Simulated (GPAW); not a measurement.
Runs of GPAW 26.7.0 on InPt. The structure is trigonal, space group R-3m (No. 166). The conventional cell has a = 3.165 Å, b = 3.165 Å, c = 12.986 Å, α = 90.00°, β = 90.00°, γ = 120.00°. Pt (site symmetry -3m) has 6 In at 2.83 Å and 6 Pt at 3.16 Å as nearest neighbours. Around In (site symmetry -3m) lie 6 Pt at 2.83 Å and 6 In at 3.16 Å. The cell comes from a database or a generator and needn't be the stable form of this composition.

```tsv
task	level	potentials or basis	cell	k mesh	smearing	band path	band points	smearing order	gap on the mesh (eV)	pressure (GPa)
single point	PBEsol	PAW data sets generated in the run's folder for this functional, pw	as given	10 × 10 × 10	fermi-dirac 0.05 eV	-	-	-	none	-7.1
band structure	LDA	the program's PAW data sets (release 1.2.1) made for this functional, pw	as given	7 × 7 × 7	fermi-dirac 0.05 eV	GLB1,BZGX,QFP1Z,LP	80	-	-	(a)
band structure	LDA	the program's PAW data sets (release 1.2.1) made for this functional, pw	as given	10 × 10 × 10	fermi-dirac 0.05 eV	GLB1,BZGX,QFP1Z,LP	100	-	-	-10.8
single point	PBEsol+D3(BJ)	PAW data sets generated in the run's folder for this functional, pw	the cell as VASP's run set it	10 × 10 × 10	methfessel-paxton 0.1 eV	-	-	1	none	-12.0
```

Alike in all rows: no spin polarisation; cutoff (eV) 600.

Question: Estimate the missing entries.

Answer: (a) -10.7.

Caveats: this smearing can pin the Fermi level at a band edge (some runs); pairwise dispersion overbinds metals, which lowers pressure and volume (some runs).

A k mesh can miss the band edges, and the runs leave out spin-orbit coupling on In, Pt.

A gap of «none» marks a metal or a gap under the smearing width.

Not every run made on this cell is shown here.

Wall time of the runs with 2 atoms in the input: PBEsol single point, 1.9 min; PBEsol+D3(BJ) single point, 2.3 min; LDA band structure (2 runs), 86 s to 3.6 min each. They ran on one thread of Arm Neoverse V1 or Arm Neoverse V2. This isn't a like-for-like benchmark. The hosts were shared with other jobs.
